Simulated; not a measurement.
# BeTeS: one candidate of a structure search, part 3 of 4

Where does this trial cell of BeTeS go when cell and atoms are let free?

DFT PBE, scalar-relativistic, plane waves, PAW. Earlier steps stand in the parts before.

**4. Final relaxation**

The end of the coarse run is made exact in the group found at a tolerance of 0.06 Å and reduced to its primitive cell.

The input, input.yaml:

```yaml
crystal:
  lattice:
    - [3.83233355, 0.0, 0.0]
    - [0.0, 3.83233355, 0.0]
    - [0.0, 0.0, 10.1519451819]
  atoms:
    - { symbol: Be, position: [0.5, 0.5, 0.0] }
    - { symbol: Be, position: [0.0, 0.0, 0.0] }
    - { symbol: Te, position: [0.0, 0.5, 0.4484053426] }
    - { symbol: Te, position: [0.5, 0.0, 0.5515946574] }
    - { symbol: S, position: [0.0, 0.5, 0.8946489397] }
    - { symbol: S, position: [0.5, 0.0, 0.1053510603] }
basis:
  ecutwfc: 420
kpoints:
  mp_grid: { grid: [8, 8, 4] }
hamiltonian:
  xc: pbe
scf:
  occupations: { method: gaussian, width: 0.02 }
output:
  forces: true
  stress: true
  eigenvalues: true
relax:
  adjacent_minimum: "off"
  f_tol: 0.01
  max_steps: 80
  cell: { stress_tol: 0.05 }
```

Launch:

```bash
dft run input.yaml --threads 1 --pin off --max-ram 2560MiB --backend cpu --events-out ev --progress --plain --runs-dir out
```

Standard output:

```text
Warning: RAYON_NUM_THREADS=1 ignored (pool sized by the plan → 1); use --threads N
Engine: dft, aarch64-unknown-linux-gnu
Pseudopotentials: kind: paw
Pseudopotential: Be, paw, valence charge 2, recommended cutoff 420 eV (normal), Be.paw
Pseudopotential: Te, paw, valence charge 16, recommended cutoff 420 eV (normal), Te.paw
Pseudopotential: S, paw, valence charge 6, recommended cutoff 420 eV (normal), S.paw
Functional definition: PBE
  parameter kappa = 0.804
  parameter beta = 0.06672455060314922
  exchange = pbe_x(kappa = kappa, mu = beta*pi^2/3)
  correlation = pbe_c(beta = beta)
Crystal: 6 atoms, lattice volume = 149.099 Å³
Basis set: ecut = 420 eV, 2921 PW (Γ), exchange–correlation on 54×54×144 points (8 copies of the dense FFT grid, shifted against one another)
Bands: 30, of which v1, the nominal top of the filled ones, is band 24 counted from 1 (23 counted from 0)
Symmetry: 16 space group operations
Space group: P4/nmm (ITA 129), of the structure as read, at distance tolerance 5.3e-5 Å
k-points: 45 of 256
Non-local potential: Be, projectors of the file, l = 0: 2, l = 1: 2, l = 2: 1
Non-local potential: Te, projectors of the file, l = 0: 2, l = 1: 2, l = 2: 2, l = 3: 2
Non-local potential: S, projectors of the file, l = 0: 2, l = 1: 2, l = 2: 2
PAW form: soft (Blöchl's): semilocal exchange-correlation on the pseudo side does not see the compensation charge
PAW one-centre angular grid: Be, 110 points (default); XC on 64 Gauss nodes
PAW one-centre angular grid: Te, 590 points (default); XC on 64 Gauss nodes
PAW one-centre angular grid: S, 110 points (default); XC on 64 Gauss nodes
Initial density: superposition of atomic densities (neutral atoms: chi_scale 0, normalization atom), corrected by the library's trained network
Initial wavefunctions: pseudopotential atomic-orbital guess
Functional: x = pbe(κ = 0.804, μ = 0.2195149727645171), c = pbe(β = 0.06672455060314922)
SCF iter   1: F=—  HF=-15952.235890 eV  |F-HF|=—  |Δ(HF+E_count)|=         —  Δρ=2.29e-3  dr2=1.71e-2  ethr=1.77e-3  ⟨swp⟩=8.8  Hψ=6970  notcnv=0
preconditioner: auto → LDOS  [metal: Δε(μ)=0.001 eV  Ē_g=9.305 eV  σ=0.020 eV  W_gap=0.04  n_scr=26 (ndim 8)  ℏωp=16.1 eV  f_vac=0.073  D(μ)=7.04/eV (n_scr^D=56)  β→1.0]
SCF iter   2: F=—  HF=-15952.237105 eV  |F-HF|=—  |Δ(HF+E_count)|=   1.22e-3  Δρ=2.05e-3  dr2=1.29e-2  ethr=3.56e-5  ⟨swp⟩=3.0  Hψ=3113  notcnv=0  defer=73
SCF iter   3: F=—  HF=-15952.233449 eV  |F-HF|=—  |Δ(HF+E_count)|=   3.66e-3  Δρ=4.86e-4  dr2=2.44e-3  ethr=2.68e-5  ⟨swp⟩=2.7  Hψ=2314  notcnv=0  defer=73
SCF iter   4: F=—  HF=-15952.232945 eV  |F-HF|=—  |Δ(HF+E_count)|=   5.04e-4  Δρ=4.03e-4  dr2=7.19e-4  ethr=5.08e-6  ⟨swp⟩=2.0  Hψ=1806  notcnv=0  defer=73
SCF iter   5: F=—  HF=-15952.232679 eV  |F-HF|=—  |Δ(HF+E_count)|=   2.66e-4  Δρ=1.59e-4  dr2=1.86e-4  ethr=1.50e-6  ⟨swp⟩=2.1  Hψ=1888  notcnv=0  defer=73
SCF iter   6: F=—  HF=-15952.232646 eV  |F-HF|=—  |Δ(HF+E_count)|=   3.31e-5  Δρ=7.19e-5  dr2=1.38e-5  ethr=3.88e-7  ⟨swp⟩=2.0  Hψ=1739  notcnv=0  defer=73
SCF iter   7: F=—  HF=-15952.232560 eV  |F-HF|=—  |Δ(HF+E_count)|=   8.62e-5  Δρ=2.91e-5  dr2=2.11e-6  ethr=2.88e-8  ⟨swp⟩=2.0  Hψ=2322  notcnv=0  defer=73
SCF iter   8: F=—  HF=-15952.232560 eV  |F-HF|=—  |Δ(HF+E_count)|=   2.69e-7  Δρ=1.03e-5  dr2=1.92e-7  ethr=4.40e-9  ⟨swp⟩=2.0  Hψ=2321  notcnv=0  defer=73
SCF iter   9: F=-15952.232560 eV  HF=-15952.232560 eV  |F-HF|=8.61e-9  |Δ(HF+E_count)|=   9.26e-8  Δρ=3.45e-6  dr2=2.34e-8  ethr=2.08e-10  ⟨swp⟩=10.8  Hψ=6259  notcnv=0
SCF 1 converged in 9 iterations: F = -15952.232560 eV  dr2 = 2.34e-8
relax step   1: F+E_penalty+E_count = -15952.23255993 eV  Δ(F+E_penalty+E_count) = +0.000e0 eV  max|allowed force component| = 2.086e-1 eV/Å  Δτ_max = 0.0000 Å  P = +0.294 GPa  Ω = 149.099 Å³  (9 SCF iters, dr2 threshold 1.00e-7 eV, accepted)
Crystal: 6 atoms, lattice volume = 149.910 Å³
Basis set: ecut = 420 eV, 2939 PW (Γ), exchange–correlation on 54×54×144 points (8 copies of the dense FFT grid, shifted against one another)
Initial density: handed on by an earlier stage of this run
Initial wavefunctions: those handed on with the density
iter 1 solved again at ethr=1.15e-5 eV; its pass at ethr=3.10e-3 eV (dr2=5.52e-3 eV) is discarded
SCF iter   1: F=—  HF=-15952.216345 eV  |F-HF|=—  |Δ(HF+E_count)|=         —  Δρ=1.79e-3  dr2=6.27e-3  ethr=1.15e-5  ⟨swp⟩=2.2  Hψ=8446  notcnv=0
preconditioner: auto → LDOS  [metal: Δε(μ)=0.005 eV  Ē_g=9.192 eV  σ=0.020 eV  W_gap=0.14  n_scr=26 (ndim 8)  ℏωp=16.0 eV  f_vac=0.069  D(μ)=8.91/eV (n_scr^D=74)  β→1.0]
SCF iter   2: F=—  HF=-15952.214593 eV  |F-HF|=—  |Δ(HF+E_count)|=   1.75e-3  Δρ=6.71e-4  dr2=9.37e-4  ethr=1.15e-5  ⟨swp⟩=3.6  Hψ=2859  notcnv=0
SCF iter   3: F=—  HF=-15952.214577 eV  |F-HF|=—  |Δ(HF+E_count)|=   1.68e-5  Δρ=4.14e-4  dr2=5.94e-4  ethr=1.95e-6  ⟨swp⟩=2.0  Hψ=2572  notcnv=0
SCF iter   4: F=—  HF=-15952.214354 eV  |F-HF|=—  |Δ(HF+E_count)|=   2.22e-4  Δρ=1.38e-4  dr2=1.99e-4  ethr=1.24e-6  ⟨swp⟩=2.5  Hψ=2293  notcnv=0
SCF iter   5: F=—  HF=-15952.214300 eV  |F-HF|=—  |Δ(HF+E_count)|=   5.41e-5  Δρ=7.36e-5  dr2=4.99e-5  ethr=4.14e-7  ⟨swp⟩=2.0  Hψ=1649  notcnv=0
SCF iter   6: F=—  HF=-15952.214286 eV  |F-HF|=—  |Δ(HF+E_count)|=   1.41e-5  Δρ=3.94e-5  dr2=4.94e-6  ethr=1.04e-7  ⟨swp⟩=2.7  Hψ=2258  notcnv=0
SCF iter   7: F=-15952.214285 eV  HF=-15952.214285 eV  |F-HF|=7.35e-8  |Δ(HF+E_count)|=   6.18e-7  Δρ=9.66e-6  dr2=1.90e-7  ethr=1.25e-9  ⟨swp⟩=4.9  Hψ=6398  notcnv=0
SCF 2 converged in 7 iterations: F = -15952.214285 eV  dr2 = 1.90e-7
relax step   2: F+E_penalty+E_count = -15952.21428538 eV  Δ(F+E_penalty+E_count) = +1.827e-2 eV  max|allowed force component| = 4.838e-1 eV/Å  Δτ_max = 0.0643 Å  P = -0.415 GPa  Ω = 149.910 Å³  energy of the carried Pulay correction = -8.224e-5 eV  (7 SCF iters, dr2 threshold 6.00e-7 eV, rejected (line search))
Crystal: 6 atoms, lattice volume = 149.857 Å³
Basis set: ecut = 420 eV, 2955 PW (Γ), exchange–correlation on 54×54×144 points (8 copies of the dense FFT grid, shifted against one another)
iter 1 solved again at ethr=5.33e-6 eV; its pass at ethr=3.10e-3 eV (dr2=2.56e-3 eV) is discarded
SCF iter   1: F=—  HF=-15952.240434 eV  |F-HF|=—  |Δ(HF+E_count)|=         —  Δρ=1.25e-3  dr2=2.55e-3  ethr=5.33e-6  ⟨swp⟩=2.2  Hψ=7769  notcnv=0
preconditioner: auto → LDOS  [metal: Δε(μ)=0.001 eV  Ē_g=9.260 eV  σ=0.020 eV  W_gap=0.02  n_scr=26 (ndim 8)  ℏωp=16.1 eV  f_vac=0.073  D(μ)=7.05/eV (n_scr^D=56)  β→1.0]
SCF iter   2: F=—  HF=-15952.239553 eV  |F-HF|=—  |Δ(HF+E_count)|=   8.81e-4  Δρ=3.37e-4  dr2=2.74e-4  ethr=5.31e-6  ⟨swp⟩=2.1  Hψ=2066  notcnv=0
SCF iter   3: F=—  HF=-15952.239567 eV  |F-HF|=—  |Δ(HF+E_count)|=   1.41e-5  Δρ=1.62e-4  dr2=1.17e-4  ethr=5.70e-7  ⟨swp⟩=2.0  Hψ=2433  notcnv=0
SCF iter   4: F=—  HF=-15952.239542 eV  |F-HF|=—  |Δ(HF+E_count)|=   2.47e-5  Δρ=9.96e-5  dr2=5.19e-5  ethr=2.44e-7  ⟨swp⟩=2.0  Hψ=2433  notcnv=0
SCF iter   5: F=—  HF=-15952.239423 eV  |F-HF|=—  |Δ(HF+E_count)|=   1.19e-4  Δρ=4.07e-5  dr2=1.23e-5  ethr=1.08e-7  ⟨swp⟩=2.0  Hψ=1764  notcnv=0
SCF iter   6: F=—  HF=-15952.239420 eV  |F-HF|=—  |Δ(HF+E_count)|=   3.25e-6  Δρ=2.17e-5  dr2=2.43e-6  ethr=2.57e-8  ⟨swp⟩=2.0  Hψ=1869  notcnv=0
SCF iter   7: F=—  HF=-15952.239421 eV  |F-HF|=—  |Δ(HF+E_count)|=   5.14e-7  Δρ=8.77e-6  dr2=1.25e-7  ethr=5.07e-9  ⟨swp⟩=2.6  Hψ=2219  notcnv=0
SCF iter   8: F=—  HF=-15952.239421 eV  |F-HF|=—  |Δ(HF+E_count)|=   1.89e-8  Δρ=2.10e-6  dr2=6.18e-9  ethr=2.60e-10  ⟨swp⟩=2.0  Hψ=2433  notcnv=0
SCF iter   9: F=—  HF=-15952.239421 eV  |F-HF|=—  |Δ(HF+E_count)|=   8.19e-9  Δρ=4.65e-7  dr2=2.21e-10  ethr=1.29e-11  ⟨swp⟩=3.0  Hψ=2433  notcnv=0
SCF iter  10: F=-15952.239421 eV  HF=-15952.239421 eV  |F-HF|=2.36e-11  |Δ(HF+E_count)|=  6.77e-10  Δρ=1.48e-7  dr2=3.43e-11  ethr=1.00e-12  ⟨swp⟩=5.1  Hψ=4849  notcnv=0
the search or the solves at the SCF's close seem to have found levels that the self-consistency loop had missed (the run counts 2). By its estimate they hold under 1e-12 electrons; where the run keeps them, the occupations were computed again with them
SCF 3 converged in 10 iterations: F = -15952.239421 eV  dr2 = 3.43e-11
relax step   3: F+E_penalty+E_count = -15952.23942074 eV  Δ(F+E_penalty+E_count) = -6.861e-3 eV  max|allowed force component| = 9.472e-3 eV/Å  Δτ_max = 0.0167 Å  P = +0.085 GPa  Ω = 149.857 Å³  energy of the carried Pulay correction = -7.689e-5 eV  (10 SCF iters, accepted)
[... 10 lines left out ...]
relax step   4: F+E_penalty+E_count = -15952.24314334 eV  Δ(F+E_penalty+E_count) = -3.723e-3 eV  max|allowed force component| = 5.398e-2 eV/Å  Δτ_max = 0.0128 Å  P = +0.029 GPa  Ω = 151.758 Å³  energy of the carried Pulay correction = -2.683e-4 eV  (5 SCF iters, dr2 threshold 3.20e-7 eV, accepted)
[... 13 lines left out ...]
relax step   5: F+E_penalty+E_count = -15952.24907112 eV  Δ(F+E_penalty+E_count) = -5.928e-3 eV  max|allowed force component| = 3.781e-2 eV/Å  Δτ_max = 0.0342 Å  P = +0.046 GPa  Ω = 156.862 Å³  energy of the carried Pulay correction = -7.702e-4 eV  (7 SCF iters, dr2 threshold 1.82e-7 eV, accepted)
[... 13 lines left out ...]
relax step   6: F+E_penalty+E_count = -15952.25046110 eV  Δ(F+E_penalty+E_count) = -1.390e-3 eV  max|allowed force component| = 1.619e-2 eV/Å  Δτ_max = 0.0226 Å  P = +0.062 GPa  Ω = 160.472 Å³  energy of the carried Pulay correction = -1.115e-3 eV  (7 SCF iters, dr2 threshold 8.93e-8 eV, accepted)
[... 12 lines left out ...]
relax step   7: F+E_penalty+E_count = -15952.25051142 eV  Δ(F+E_penalty+E_count) = -5.032e-5 eV  max|allowed force component| = 5.925e-3 eV/Å  Δτ_max = 0.0071 Å  P = +0.021 GPa  Ω = 161.834 Å³  energy of the carried Pulay correction = -1.243e-3 eV  (7 SCF iters, dr2 threshold 1.64e-8 eV, accepted)
Basis set: ecut = 420 eV, 3181 PW (Γ), exchange–correlation on 54×54×150 points (8 copies of the dense FFT grid, shifted against one another)
Initial wavefunctions: pseudopotential atomic-orbital guess (no wavefunctions were taken with the density)
iter 1 solved again at ethr=1.98e-6 eV; its pass at ethr=3.10e-3 eV (dr2=9.50e-4 eV) is discarded
SCF iter   1: F=—  HF=-15952.248354 eV  |F-HF|=—  |Δ(HF+E_count)|=         —  Δρ=2.23e-4  dr2=2.50e-6  ethr=1.98e-6  ⟨swp⟩=3.0  Hψ=10261  notcnv=0
eigensolver tolerance schedule: the retry pair's looser diagonalisation over-reported the residual by 379.51 of it (diagonalisation noise at 0.32 of the residual, at the tolerance the schedule requests for it); recorded, not acted on — ethr = c·dr2/N_el stays at c = 1.0e-1
preconditioner: auto → LDOS  [metal: Δε(μ)=0.002 eV  Ē_g=9.255 eV  σ=0.020 eV  W_gap=0.05  n_scr=26 (ndim 8)  ℏωp=15.4 eV  f_vac=0.176  D(μ)=7.02/eV (n_scr^D=64)  β→1.0]
SCF iter   2: F=—  HF=-15952.252251 eV  |F-HF|=—  |Δ(HF+E_count)|=   3.90e-3  Δρ=1.36e-5  dr2=4.36e-7  ethr=5.20e-9  ⟨swp⟩=3.0  Hψ=2927  notcnv=0
SCF iter   3: F=—  HF=-15952.252250 eV  |F-HF|=—  |Δ(HF+E_count)|=   2.96e-7  Δρ=7.47e-6  dr2=1.44e-7  ethr=9.08e-10  ⟨swp⟩=2.0  Hψ=2433  notcnv=0
SCF iter   4: F=—  HF=-15952.252251 eV  |F-HF|=—  |Δ(HF+E_count)|=   4.82e-7  Δρ=1.55e-6  dr2=5.34e-9  ethr=2.99e-10  ⟨swp⟩=2.1  Hψ=1918  notcnv=0
SCF iter   5: F=—  HF=-15952.252251 eV  |F-HF|=—  |Δ(HF+E_count)|=   2.45e-8  Δρ=4.49e-7  dr2=5.27e-10  ethr=1.11e-11  ⟨swp⟩=2.0  Hψ=2433  notcnv=0
SCF iter   6: F=—  HF=-15952.252251 eV  |F-HF|=—  |Δ(HF+E_count)|=   1.72e-9  Δρ=2.14e-7  dr2=1.00e-10  ethr=1.10e-12  ⟨swp⟩=2.0  Hψ=2253  notcnv=0
SCF iter   7: F=-15952.252251 eV  HF=-15952.252251 eV  |F-HF|=3.64e-12  |Δ(HF+E_count)|=  2.47e-10  Δρ=7.32e-8  dr2=2.73e-11  ethr=1.00e-12  ⟨swp⟩=5.0  Hψ=4500  notcnv=0
SCF 8 converged in 7 iterations: F = -15952.252251 eV  dr2 = 2.73e-11
relax step   8: F+E_penalty+E_count = -15952.25225085 eV  Δ(F+E_penalty+E_count) = -1.739e-3 eV  max|allowed force component| = 5.933e-3 eV/Å  Δτ_max = 0.0000 Å  P = +0.031 GPa  Ω = 161.834 Å³  stress off target by 4.93e-2 GPa  SCF on the basis re-selected at this cell (its energy is not comparable with the rows above)  (7 SCF iters)
basis re-selected at this cell: Δ(F+E_penalty+E_count) = -1.739e-3 eV, ΔP = +0.010 GPa vs the last step (what re-selecting the basis moved, of the pressure what is left beyond the Pulay correction that the steps carried, after the strain that the cell walked since its last selection, with what the two solves' SCF thresholds leave and, on support functions, any second-order correction that the steps lacked; it is no measure of the basis error at this ecutwfc). The dense FFT grid was sized anew with the basis: this SCF ran on 27×27×75 points, the steps before it on 27×27×72, so part of this shift can come from that change (see relax.cell in the input reference). This SCF's stress stands 4.93e-2 GPa from its target on what of the cell is left free (relax.cell.stress_tol is 5.00e-2 GPa) and its largest allowed force component is 5.93e-3 eV/Å (relax.f_tol is 1.00e-2 eV/Å): within both
SCF converged after 7 iterations
Free energy (F): -15952.252251 eV
Harris-Foulkes:  -15952.252251 eV  (|F-HF|=3.64e-12)
Internal energy: -15952.250846 eV  (E = F + TS)
E sigma→0 (E₀):  -15952.251549 eV
Entropy (-TS):   -0.001404 eV (-0.234 meV/atom)
Fermi energy:    5.890865 eV
--- Per-component energies (eV) ---
  E_band       = -666.563859
  E_kinetic    = 612.209085
  E_local      = -5525.286239  (includes V_loc(G=0)·N_el)
  E_nonlocal   = -555.635881
  E_hartree    = 2998.186184
  E_xc         = -480.888726
  E_vxc        = -422.680059  (∫ρ·V_xc dr)
  E_paw        = -10643.621344  (= ΣΔE_a)
  E_vpaw       = -771.543216  (= ΣTr[D̂ρ^β])
  E_aug_tail   = -0.000355  (compensation charges beyond the density's cutoff)
  E_ewald      = -2357.213571
  E_smearing   = -0.001404  (= −TS)
  E_closure    = 0.000000  (closes the sum)
  Σ components = -15952.252251   (vs F -15952.252251, Δ=0.00e0)
--- Forces (eV/Å), atoms counted from 1 ---
  atom   1  Be     0.00000000     0.00000000     0.00000000
  atom   2  Be     0.00000000     0.00000000     0.00000000
  atom   3  Te    -0.00000000     0.00000000    -0.00492503
  atom   4  Te    -0.00000000     0.00000000     0.00492503
  atom   5  S      0.00000000     0.00000000    -0.00593320
  atom   6  S      0.00000000     0.00000000     0.00593320
  max |Σ_I F_I| component: 5.08e-20 eV/Å
--- Stress (GPa, compression-positive) ---
        0.021870       0.000000       0.000000
        0.000000       0.021870       0.000000
        0.000000       0.000000       0.049258
  P = ⅓ Tr σ = 0.0310 GPa (0.310 kbar)
--- Band table (eV; the first three rows and the last of 45) ---
  k-point 0: bands = ["-32.0194", "-31.9848", "-31.9036", "-31.8478", "-31.8273", "-31.8273", "-31.7940", "-31.7940", "-31.7703", "-31.7691", "-9.6145", "-8.8202", "-7.9479", "-3.2937", "-0.1416", "-0.1416", "0.6448", "1.9827", "1.9827", "2.2122", "2.6297", "2.6297", "3.1527", "4.1846", "6.7177", "6.9407", "8.1338", "8.2925", "8.2925", "8.3399"]
  k-point 1: bands = ["-32.0194", "-31.9848", "-31.9036", "-31.8478", "-31.8273", "-31.8273", "-31.7940", "-31.7940", "-31.7703", "-31.7691", "-9.6143", "-8.8211", "-7.9470", "-3.2948", "-0.1416", "-0.1416", "0.6479", "1.9821", "1.9821", "2.2298", "2.6305", "2.6305", "3.0939", "4.2414", "6.7180", "6.9321", "8.1266", "8.2904", "8.2904", "8.2971"]
  k-point 2: bands = ["-32.0194", "-31.9848", "-31.9036", "-31.8478", "-31.8273", "-31.8273", "-31.7940", "-31.7940", "-31.7703", "-31.7691", "-9.6140", "-8.8220", "-7.9462", "-3.2959", "-0.1415", "-0.1415", "0.6510", "1.9814", "1.9814", "2.2490", "2.6313", "2.6313", "3.0375", "4.2945", "6.7184", "6.9238", "8.1198", "8.2524", "8.2883", "8.2883"]
  k-point 44: bands = ["-31.9422", "-31.9422", "-31.9328", "-31.9328", "-31.8322", "-31.8322", "-31.7926", "-31.7926", "-31.7619", "-31.7619", "-8.2859", "-8.2859", "-5.4243", "-5.4243", "-1.5155", "-1.5155", "-0.9656", "-0.9656", "0.9451", "0.9451", "1.1682", "1.1682", "3.7294", "3.7294", "6.3344", "6.3344", "8.5845", "8.5845", "10.4207", "10.4207"]
--- Relaxed structure (7 steps of the walk, 6 accepted, 1 SCFs on fresh bases) ---
  F+E_penalty+E_count = -15952.25225085 eV   max|allowed force component| = 5.933e-3 eV/Å   (the final SCF, on the basis selected at the relaxed cell)
  cell:  # Å, volume = 161.8337 Å³
    - [3.8202687599617473, -3.0448078670600714e-35, 0.0]
    - [-3.4797804194972247e-35, 3.8202687599617473, 0.0]
    - [0.0, 0.0, 11.088716016594777]
  atoms:
    - { symbol: Be, position: [0.5, 0.5, -2.2765252292587172e-34] }
    - { symbol: Be, position: [-2.4162199641723345e-34, -2.7155891269641664e-36, -1.8971043577155976e-34] }
    - { symbol: Te, position: [2.9861665014219216e-34, 0.5, 0.4505769890571647] }
    - { symbol: Te, position: [0.5, 5.431178253928333e-36, 0.5494230109428352] }
    - { symbol: S, position: [-2.028512359900944e-35, 0.5, 0.9025671439111438] }
    - { symbol: S, position: [0.5, 9.848100327906193e-36, 0.09743285608885617] }
```

Wall time 2 min (1 thread of Arm Neoverse V1, shared host); peak memory 0.49 GiB.

Step by step:

```csv
step,energy from step 1 (eV/cell),largest force component (eV/Å),pressure (GPa),volume (Å³)
1,0.0000,0.2086,0.29,149.10
2,0.0183,0.4838,-0.41,149.91
3,-0.0069,0.0095,0.09,149.86
4,-0.0106,0.0540,0.03,151.76
5,-0.0165,0.0378,0.05,156.86
6,-0.0179,0.0162,0.06,160.47
7,-0.0180,0.0059,0.02,161.83
8,-0.0197,0.0059,0.03,161.83
```

Step 1 is the start. Step 8 repeats the geometry before it on a plane-wave basis chosen anew for that cell, so its energy need not be comparable with the rows above. Step 2 was tried and not accepted.

|  | before | after | change |
| --- | --- | --- | --- |
| a (Å) | 3.832 | 3.820 | -0.3 % |
| b (Å) | 3.832 | 3.820 | -0.3 % |
| c (Å) | 10.152 | 11.089 | +9.2 % |
| volume (Å³/atom) | 24.85 | 26.97 | +8.5 % |
| shortest distance (Å) | 2.194 | 2.195 | 0.0 % |
| space group (0.01 Å) | P4/nmm | P4/nmm | same |

The end holds layers, chains or molecules that no bond joins, and this functional has no dispersion term, so the space between them comes out too large.

Forces and stress were held to the start's 16 operations: a distortion of lower symmetry was not tested.

(Continued in part 4 of 4.)
